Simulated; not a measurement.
# Ti: a test of stability by relaxation

This session takes Ti and sets out to break the symmetry and see whether a relaxation comes back and disturb the structure and relax it again.

Program: an electronic-structure code. Level of theory: DFT r2SCAN, scalar-relativistic, plane waves, PAW. These are calculated values, not measurements.

2 further runs of the same task are left out: 2 set aside as unsound or not needed.

### 1 Starting point

Symmetry: Fm-3m, No. 225, cubic system. Conventional cell: a = 4.110 Å, b = 4.110 Å, c = 4.110 Å, α = 90.00°, β = 90.00°, γ = 90.00°. Ti (site symmetry m-3m) is surrounded by 12 Ti at 2.91 Å.

Coordinates:

```cif
data_structure
_symmetry_space_group_name_H-M 'P 1'
_symmetry_Int_Tables_number 1
_cell_length_a 5.8128
_cell_length_b 5.8128
_cell_length_c 5.8128
_cell_angle_alpha 60.000
_cell_angle_beta 60.000
_cell_angle_gamma 60.000
_cell_volume 138.88
loop_
_atom_site_label
_atom_site_type_symbol
_atom_site_fract_x
_atom_site_fract_y
_atom_site_fract_z
_atom_site_occupancy
Ti1 Ti 0.50000 0.00000 0.50000 1
Ti2 Ti 0.50000 0.50000 0.50000 1
Ti3 Ti 0.00000 0.00000 0.50000 1
Ti4 Ti 0.00000 0.50000 0.50000 1
Ti5 Ti 0.50000 0.00000 0.00000 1
Ti6 Ti 0.50000 0.50000 0.00000 1
Ti7 Ti 0.00000 0.00000 0.00000 1
Ti8 Ti 0.00000 0.50000 0.00000 1
```

It is built from the cell relaxed beforehand with the same method (17.36 Å³/atom).

### 2 The reference: the undisturbed cell on the scan's mesh

File input.yaml:

```yaml
crystal:
  lattice:
    - [0.0, 4.1103032334, -4.1103032334]
    - [4.1103032334, 4.1103032334, 0.0]
    - [4.1103032334, 0.0, -4.1103032334]
  atoms:
    - { symbol: Ti, position: [0.5, 0.0, 0.5] }
    - { symbol: Ti, position: [0.5, 0.5, 0.5] }
    - { symbol: Ti, position: [0.0, 0.0, 0.5] }
    - { symbol: Ti, position: [0.0, 0.5, 0.5] }
    - { symbol: Ti, position: [0.5, 0.0, 0.0] }
    - { symbol: Ti, position: [0.5, 0.5, 0.0] }
    - { symbol: Ti, position: [0.0, 0.0, 0.0] }
    - { symbol: Ti, position: [0.0, 0.5, 0.0] }
basis:
  ecutwfc: 500
kpoints:
  mp_grid: { grid: [8, 8, 8] }
hamiltonian:
  xc: r2scan
scf:
  occupations: { method: gaussian, width: 0.15 }
output:
  forces: true
  stress: true
  eigenvalues: true
```

Started as:

```sh
$ dft run input.yaml --threads 2 --pin off --max-ram 5120MiB --backend cpu --events-out ev --progress --plain --runs-dir out
```

Output (excerpt; [...] marks lines left out):

```text
Warning: RAYON_NUM_THREADS=2 ignored (pool sized by the plan → 2); use --threads N
[...]
Pseudopotentials: kind: paw
Pseudopotential: Ti, paw, valence charge 12, recommended cutoff 500 eV (meta_gga), Ti.paw
Functional definition: r2SCAN
[...]
Crystal: 8 atoms, lattice volume = 138.884 Å³
Basis set: ecut = 500 eV, 3527 PW (Γ), exchange–correlation on 180×180×180 points (64 copies of the dense FFT grid, shifted against one another)
Bands: 58, of which v1, the nominal top of the filled ones, is band 48 counted from 1 (47 counted from 0)
Symmetry: 384 space group operations
Space group: Fm-3m (ITA 225), of the structure as read, at distance tolerance 5.2e-5 Å
k-points: 29 of 512
[...]
SCF iter   1: F=—  HF=-20034.323328 eV  |F-HF|=—  |Δ(HF+E_count)|=         —  Δρ=1.55e-2  dr2=3.10e-1  dr2_τ=6.40e-2  ethr=1.77e-3  ⟨swp⟩=5.6  Hψ=6702  notcnv=0
[...]
SCF iter   7: F=-20034.459971 eV  HF=-20034.459971 eV  |F-HF|=1.11e-8  |Δ(HF+E_count)|=   7.07e-9  Δρ=4.13e-6  dr2=2.51e-8  dr2_τ=4.39e-10  ethr=1.04e-10  ⟨swp⟩=7.3  Hψ=5879  notcnv=0
[...]
SCF converged after 7 iterations
Free energy (F): -20034.459971 eV
[...]
E sigma→0 (E₀):  -20034.390456 eV
Entropy (-TS):   -0.139030 eV (-17.379 meV/atom)
Fermi energy:    13.251954 eV
[...]
--- Forces (eV/Å), atoms counted from 1 ---
  atom   1  Ti     0.00000000    -0.00000000     0.00000000
  atom   2  Ti     0.00000000     0.00000000    -0.00000000
  atom   3  Ti     0.00000000     0.00000000     0.00000000
  atom   4  Ti     0.00000000    -0.00000000    -0.00000000
  atom   5  Ti     0.00000000     0.00000000     0.00000000
  atom   6  Ti     0.00000000    -0.00000000     0.00000000
  atom   7  Ti     0.00000000     0.00000000     0.00000000
  atom   8  Ti     0.00000000    -0.00000000     0.00000000
[...]
--- Stress (GPa, compression-positive) ---
        0.068144      -0.000000      -0.000000
       -0.000000       0.068144      -0.000000
        0.000000       0.000000       0.068144
  P = ⅓ Tr σ = 0.0681 GPa (0.681 kbar)
--- Band table (eV; the first three rows and the last of 29) ---
[...]
```

Wall time 11 s (2 threads of Oxide Virtual Turin-like (Zen 5), shared host); peak memory 0.99 GiB.

The cell is repeated 8 times, 8 atoms in all. Reference values: F = -20034.4600 eV; pressure 0.07 GPa; largest force 0.000 eV/Å; gap on the mesh none (metal).

### 3 Breaking the symmetry

All atoms moved at random, sigma 0.05 Å a component, cell strained at random, sigma 0.01. Displacements in the unstrained cell, with the mean shift removed:

| atom | ux (Å) | uy (Å) | uz (Å) |
| --- | --- | --- | --- |
| Ti1 | 0.011 | 0.007 | -0.083 |
| Ti2 | -0.091 | -0.004 | -0.016 |
| Ti3 | 0.003 | -0.041 | 0.078 |
| Ti4 | 0.041 | -0.007 | -0.081 |
| Ti5 | 0.054 | 0.001 | 0.090 |
| Ti6 | -0.008 | 0.013 | -0.049 |
| Ti7 | 0.008 | -0.022 | 0.062 |
| Ti8 | -0.017 | 0.053 | -0.001 |

Strain (xx, yy, zz, yz, xz, xy; engineering shear): (0.0091, 0.0109, 0.0097, 0.0088, 0.0155, 0.0225).

### 4 Single point of the disturbed structure

File input.yaml:

```yaml
crystal:
  lattice:
    - [0.0142792573, 4.1369022892, -4.1321828304]
    - [4.194044467, 4.2011887316, 0.0500071852]
    - [4.1159426473, 0.0280946346, -4.1183674531]
  atoms:
    - { symbol: Ti, position: [0.5095959611, -0.0079708674, 0.5106028981] }
    - { symbol: Ti, position: [0.5125543972, 0.4865935079, 0.4912740828] }
    - { symbol: Ti, position: [-0.0148732599, 0.004889709, 0.4958650907] }
    - { symbol: Ti, position: [0.0040042122, 0.4943272156, 0.5156359479] }
    - { symbol: Ti, position: [0.4825732415, 0.0175952463, -0.0044710686] }
    - { symbol: Ti, position: [0.5085758172, 0.4946143005, 0.0034454623] }
    - { symbol: Ti, position: [-0.0111822618, 0.0057692184, -0.0039189891] }
    - { symbol: Ti, position: [0.0087518926, 0.5041816697, -0.0084334241] }
basis:
  ecutwfc: 500
kpoints:
  mp_grid: { grid: [8, 8, 8] }
hamiltonian:
  xc: r2scan
scf:
  occupations: { method: gaussian, width: 0.15 }
output:
  forces: true
  stress: true
  eigenvalues: true
```

Started as:

```sh
$ dft run input.yaml --threads 2 --pin off --max-ram 5120MiB --backend cpu --events-out ev --progress --plain --runs-dir out
```

Output (excerpt; [...] marks lines left out):

```text
Warning: RAYON_NUM_THREADS=2 ignored (pool sized by the plan → 2); use --threads N
[...]
[... 3 set-up lines as earlier in the session ...]
[...]
Crystal: 8 atoms, lattice volume = 143.026 Å³
Basis set: ecut = 500 eV, 3643 PW (Γ), exchange–correlation on 180×180×180 points (64 copies of the dense FFT grid, shifted against one another)
Bands: 58, of which v1, the nominal top of the filled ones, is band 48 counted from 1 (47 counted from 0)
Symmetry: 1 space group operations
Space group: P1 (ITA 1), of the structure as read, at distance tolerance 5.2e-5 Å
k-points: 260 of 512 (time reversal used)
[...]
SCF iter   1: F=—  HF=-20034.180183 eV  |F-HF|=—  |Δ(HF+E_count)|=         —  Δρ=1.60e-2  dr2=3.51e-1  dr2_τ=6.03e-2  ethr=1.77e-3  ⟨swp⟩=5.3  Hψ=57223  notcnv=0
[...]
SCF converged after 12 iterations
Free energy (F): -20034.293183 eV
[...]
E sigma→0 (E₀):  -20034.223355 eV
Entropy (-TS):   -0.139656 eV (-17.457 meV/atom)
Fermi energy:    12.798031 eV
[...]
--- Forces (eV/Å), atoms counted from 1 ---
  atom   1  Ti    -0.07824404    -0.25444592     0.40181344
  atom   2  Ti     0.42711563     0.09403228    -0.07390788
  atom   3  Ti    -0.02192820     0.20921555    -0.32847936
  atom   4  Ti    -0.35537518     0.06299576     0.24250944
  atom   5  Ti    -0.26744879    -0.00054801    -0.27921472
  atom   6  Ti     0.05659280     0.00542411     0.11467454
  atom   7  Ti     0.09977781     0.05667655    -0.22978060
  atom   8  Ti     0.13957714    -0.17334911     0.15238301
[...]
--- Stress (GPa, compression-positive) ---
       -2.704972      -1.574077      -0.989361
       -1.574077      -2.988211      -0.701056
       -0.989361      -0.701056      -2.611119
  P = ⅓ Tr σ = -2.7681 GPa (-27.681 kbar)
--- Band table (eV; the first three rows and the last of 260) ---
[...]
```

Wall time 4 min (2 threads of Oxide Virtual Turin-like (Zen 5), shared host); peak memory 2.1 GiB.

### 5 The reference cell

The cell is repeated 2 times, 2 atoms in all. Reference values: F = -5008.6134 eV; pressure 0.04 GPa; largest force 0.000 eV/Å; gap on the mesh none (metal). It was computed beforehand with the settings of the runs below.

### 6 The disturbance

All atoms moved at random, sigma 0.25 Å a component. Displacements in the unstrained cell, with the mean shift removed:

| atom | ux (Å) | uy (Å) | uz (Å) |
| --- | --- | --- | --- |
| Ti1 | -0.074 | -0.279 | 0.195 |
| Ti2 | 0.074 | 0.279 | -0.195 |

### 7 The disturbed cell, one point

File input.yaml:

```yaml
crystal:
  lattice:
    - [0.0, -2.0551516167, -2.0551516167]
    - [0.0, 2.0551516167, -2.0551516167]
    - [4.1103032334, 0.0, 0.0]
  atoms:
    - { symbol: Ti, position: [0.5204950152, 0.3845075398, 0.4820150859] }
    - { symbol: Ti, position: [-0.0204950152, 0.1154924602, 0.0179849141] }
basis:
  ecutwfc: 500
kpoints:
  mp_grid: { grid: [12, 12, 8] }
hamiltonian:
  xc: r2scan
scf:
  occupations: { method: gaussian, width: 0.15 }
output:
  forces: true
  stress: true
  eigenvalues: true
```

Started as:

```sh
$ dft run input.yaml --threads 2 --pin off --max-ram 5120MiB --backend cpu --events-out ev --progress --plain --runs-dir out
```

Output (excerpt; [...] marks lines left out):

```text
Warning: RAYON_NUM_THREADS=2 ignored (pool sized by the plan → 2); use --threads N
[...]
[... 3 set-up lines as earlier in the session ...]
[...]
Crystal: 2 atoms, lattice volume = 34.721 Å³
Basis set: ecut = 500 eV, 903 PW (Γ), exchange–correlation on 96×96×120 points (64 copies of the dense FFT grid, shifted against one another)
Bands: 16, of which v1, the nominal top of the filled ones, is band 12 counted from 1 (11 counted from 0)
Symmetry: 2 space group operations
Space group: P-1 (ITA 2), of the structure as read, at distance tolerance 3.3e-5 Å
k-points: 580 of 1152
[...]
SCF iter   1: F=—  HF=-5007.772210 eV  |F-HF|=—  |Δ(HF+E_count)|=         —  Δρ=1.60e-2  dr2=7.66e-2  dr2_τ=2.22e-2  ethr=1.77e-3  ⟨swp⟩=3.2  Hψ=38504  notcnv=0
[...]
SCF iter   7: F=-5007.832901 eV  HF=-5007.832901 eV  |F-HF|=3.95e-8  |Δ(HF+E_count)|=   2.72e-7  Δρ=1.67e-5  dr2=3.94e-8  dr2_τ=4.11e-9  ethr=4.17e-10  ⟨swp⟩=5.1  Hψ=37661  notcnv=0
[...]
SCF converged after 7 iterations
Free energy (F): -5007.832901 eV
[...]
E sigma→0 (E₀):  -5007.818435 eV
Entropy (-TS):   -0.028932 eV (-14.466 meV/atom)
Fermi energy:    13.137549 eV
[...]
--- Forces (eV/Å), atoms counted from 1 ---
  atom   1  Ti     1.09666148     1.32127725    -0.91776964
  atom   2  Ti    -1.09666148    -1.32127725     0.91776964
[...]
--- Stress (GPa, compression-positive) ---
       12.513545       2.064245      -2.991152
        2.064247      -1.335126      -0.699126
       -2.991154      -0.699156      -3.474726
  P = ⅓ Tr σ = 2.5679 GPa (25.679 kbar)
--- Band table (eV; the first three rows and the last of 580) ---
  k-point 0: bands = ["-45.7704", "-45.4623", "-21.4672", "-20.8415", "-20.6312", "-20.6196", "-20.4107", "-20.3413", "6.8873", "10.4267", "12.1625", "13.1141", "13.6322", "15.4688", "15.5966", "15.8995"]
[...]
```

Run time: 20 s. Hardware: 2 threads of Oxide Virtual Turin-like (Zen 5), shared host; peak memory 0.71 GiB.

(Part 1 of 2 ends here.)
